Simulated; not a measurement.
# C6H7In: one molecule under many settings, part 2 of 2

Gaussian basis; the settings change from run to run. The steps go on from the part before.

## Step 9: BHLYP/def2-SVP

Options: D4 dispersion, relativity set to none.

The input, in.yaml:

```yaml
crystal:
  periodic: [false, false, false]
  atoms:
    - {symbol: In, position_ang: [-0.245877, -1.848049, 2.155147]}
    - {symbol: C, position_ang: [-0.061616, -0.461834, 0.538452]}
    - {symbol: C, position_ang: [-0.208208, -0.877263, -0.787747]}
    - {symbol: C, position_ang: [-0.089148, 0.020252, -1.839365]}
    - {symbol: C, position_ang: [0.180090, 1.356498, -1.581681]}
    - {symbol: C, position_ang: [0.329527, 1.791176, -0.272811]}
    - {symbol: C, position_ang: [0.209319, 0.888648, 0.774380]}
    - {symbol: H, position_ang: [-0.578665, -3.502682, 1.794584]}
    - {symbol: H, position_ang: [-0.053204, -1.269392, 3.769664]}
    - {symbol: H, position_ang: [-0.419222, -1.919109, -1.010966]}
    - {symbol: H, position_ang: [-0.206450, -0.322652, -2.861638]}
    - {symbol: H, position_ang: [0.273583, 2.059790, -2.401702]}
    - {symbol: H, position_ang: [0.540050, 2.835286, -0.068127]}
    - {symbol: H, position_ang: [0.329820, 1.249321, 1.791820]}
basis:
  gaussian: {orbitals: def2-SVP}
hamiltonian: {xc: {name: BHLYP}, dispersion: d4, pseudopotentials: {relativity: none}}
output: {forces: true}
```

Command:

```sh
$ dft run in.yaml --threads 4 --pin off --events-out ev --progress --plain --max-ram 11315MiB
```

What it wrote, cut to the lines that bear on the results:

```text
Functional definition: BHLYP
  name "BHLYP"
  cite "Becke, J. Chem. Phys. 98, 1372 (1993) doi:10.1063/1.464304"
  cite "Becke, Phys. Rev. A 38, 3098 (1988) doi:10.1103/PhysRevA.38.3098"
  cite "Lee, Yang & Parr, Phys. Rev. B 37, 785 (1988) doi:10.1103/PhysRevB.37.785"
[...]
1572 factors; integrals over basis functions are off by at most 1.4e-3 eV
[...]
mean field -11498.06370394 eV, -422.5460474522 hartree, gradient 3.7e-5 eV, S^2 0.000000; 0 other end points of the search recorded, 0 dependent functions left out
[...]
reference -11498.06391654 eV, -422.5460552651 hartree; 32, 32 occupied and 113, 113 virtual orbitals, 1572 factors
Total energy: -11498.57437154 eV, -422.5648141403 hartree
Atom 0 at    -0.245877    -1.848049     2.155147 Å, force    -0.007386    -0.087358     0.100340 eV/Å
[...]
Atom 4 at     0.180090     1.356498    -1.581681 Å, force     0.003058     0.021835    -0.025798 eV/Å
Atom 5 at     0.329527     1.791176    -0.272811 Å, force     0.007299     0.031508     0.023066 eV/Å
Atom 6 at     0.209319     0.888648     0.774380 Å, force     0.008848     0.043732     0.020771 eV/Å
Atom 7 at    -0.578665    -3.502682     1.794584 Å, force    -0.009484    -0.040605    -0.003237 eV/Å
Atom 8 at    -0.053204    -1.269392     3.769664 Å, force     0.002416     0.009176     0.040258 eV/Å
Atom 9 at    -0.419222    -1.919109    -1.010966 Å, force    -0.000192     0.001551    -0.007297 eV/Å
Atom 10 at    -0.206450    -0.322652    -2.861638 Å, force    -0.001614    -0.004409    -0.013539 eV/Å
Atom 11 at     0.273583     2.059790    -2.401702 Å, force     0.001578     0.012505    -0.014608 eV/Å
Atom 12 at     0.540050     2.835286    -0.068127 Å, force     0.002932     0.013874     0.002539 eV/Å
Atom 13 at     0.329820     1.249321     1.791820 Å, force     0.001189     0.007020    -0.002453 eV/Å
Dipole moment:     0.011640     0.093332    -0.108543 e Å
```

It took 3 s on 4 threads of Arm Neoverse V2, shared host.

Largest force 0.133 eV/Å, dipole 0.69 D.

## Step 10: CAM-B3LYP/def2-TZVPD

Options: atoms shaken by 0.15 Å, relativity set to none, high accuracy.

The input, in.yaml:

```yaml
crystal:
  periodic: [false, false, false]
  atoms:
    - {symbol: In, position_ang: [-0.189306, -1.428748, 2.087048]}
    - {symbol: C, position_ang: [0.021821, -0.682609, 0.396453]}
    - {symbol: C, position_ang: [-0.103078, -1.043390, -0.988459]}
    - {symbol: C, position_ang: [-0.244336, -0.043546, -1.652088]}
    - {symbol: C, position_ang: [0.198751, 1.583023, -1.433670]}
    - {symbol: C, position_ang: [0.326653, 1.717217, -0.290551]}
    - {symbol: C, position_ang: [0.507881, 1.072349, 0.738252]}
    - {symbol: H, position_ang: [-0.413422, -3.208130, 1.888284]}
    - {symbol: H, position_ang: [-0.250452, -1.341311, 3.591714]}
    - {symbol: H, position_ang: [-0.555758, -1.989508, -0.945752]}
    - {symbol: H, position_ang: [-0.199861, -0.180349, -2.604102]}
    - {symbol: H, position_ang: [0.187338, 1.809048, -2.603325]}
    - {symbol: H, position_ang: [0.527595, 2.854224, -0.115854]}
    - {symbol: H, position_ang: [0.257581, 0.833291, 1.641198]}
basis:
  gaussian: {orbitals: def2-TZVPD}
hamiltonian: {xc: {name: CAM-B3LYP}, pseudopotentials: {relativity: none}}
accuracy: high
output: {forces: true}
```

Same command.

What it wrote, cut to the lines that bear on the results:

```text
Functional definition: CAM-B3LYP
  name "CAM-B3LYP"
  cite "Yanai, Tew & Handy, Chem. Phys. Lett. 393, 51 (2004) doi:10.1016/j.cplett.2004.06.011"
  cite "Iikura, Tsuneda, Yanai & Hirao, J. Chem. Phys. 115, 3540 (2001) doi:10.1063/1.1383587"
  cite "Becke, Phys. Rev. A 38, 3098 (1988) doi:10.1103/PhysRevA.38.3098"
  cite "Lee, Yang & Parr, Phys. Rev. B 37, 785 (1988) doi:10.1103/PhysRevB.37.785"
  cite "Vosko, Wilk & Nusair, Can. J. Phys. 58, 1200 (1980) doi:10.1139/p80-159"
[...]
  # Exact exchange under (alpha + beta erf(omega r))/r, Becke's under what is left of 1/r.
[...]
5797 factors; integrals over basis functions are off by at most 3.6e-9 eV
966 factors; integrals over basis functions are off by at most 2.6e-9 eV
[...]
mean field -11494.26668169 eV, -422.4065094583 hartree, gradient 3.2e-8 eV, S^2 0.000000; 0 other end points of the search recorded, 0 dependent functions left out
[...]
Atom 4 at     0.198751     1.583023    -1.433670 Å, force    -4.675689   -10.876563   -20.145362 eV/Å
Atom 5 at     0.326653     1.717217    -0.290551 Å, force     3.098577    14.571573     9.166184 eV/Å
Atom 6 at     0.507881     1.072349     0.738252 Å, force    -1.012116   -12.613612     1.586476 eV/Å
Atom 7 at    -0.413422    -3.208130     1.888284 Å, force    -0.065975     0.095530    -0.105578 eV/Å
Atom 8 at    -0.250452    -1.341311     3.591714 Å, force    -0.070073     0.889559     3.534417 eV/Å
Atom 9 at    -0.555758    -1.989508    -0.945752 Å, force     0.059521    -1.835896    -1.855686 eV/Å
Atom 10 at    -0.199861    -0.180349    -2.604102 Å, force    -1.085834    -0.557811    -6.484031 eV/Å
Atom 11 at     0.187338     1.809048    -2.603325 Å, force     0.260671     1.304737     3.570321 eV/Å
Atom 12 at     0.527595     2.854224    -0.115854 Å, force    -0.116492    -0.589491     0.399188 eV/Å
Atom 13 at     0.257581     0.833291     1.641198 Å, force    -0.515620     1.443365     5.515622 eV/Å
Dipole moment:    -0.031404     0.496064    -0.348871 e Å
```

It took 66 s on 4 threads of Arm Neoverse V2, shared host; peak memory 5.1 GiB.

Largest force 23.367 eV/Å, dipole 2.92 D.

## Step 11: The runs in one table

```csv
level,charge,multiplicity,geometry,functions,energy (eV),time
LC-wPBE/x2c-TZVPPall,0,1,"shaken, point charge",344,-166351.687,10 s
B3LYP5/def2-SVPD,0,3,"relaxed, point charge",208,-11496.228,2.3 min
CAM-B3LYP/def2-mTZVP,0,1,relaxed,171,-11506.707,4.9 s
wPBEh/def2-mTZVPP,0,1,"scaled, point charge",185,-11486.703,3.9 s
revPBE0/def2-TZVPP,0,1,shaken,334,-11509.033,5.5 s
RPBE/def2-TZVPD,0,1,"relaxed, point charge",341,-11515.865,10 s
revPBE0/def2-SVPD,1,2,relaxed,208,-11494.675,2 min
BHLYP/def2-SVP,0,1,relaxed,145,-11498.574,3 s
CAM-B3LYP/def2-TZVPD,0,1,shaken,341,-11494.267,66 s
```

## Step 12: What came out

The summary covers parts 1 to 2.

| quantity | value |
| --- | --- |
| runs | 9 |
| quickest | BHLYP/def2-SVP, 3 s |
| slowest | B3LYP5/def2-SVPD, 2.3 min |
| spread of total energies, same state and geometry | 8.1 eV |
| dipole, same state and geometry | 0.69 to 0.73 D |

In words: Run time spans a factor of 46, from BHLYP/def2-SVP to B3LYP5/def2-SVPD. The jobs differ in tasks and options as well as level. The totals spread over 8 eV; they can't be compared across methods or bases. At the PBE0-D4/def2-TZVP geometry and in the same state, the sound runs without point charges leave forces up to 0.13 eV/Å (BHLYP/def2-SVP), against 23.4 eV/Å where the atoms were moved.
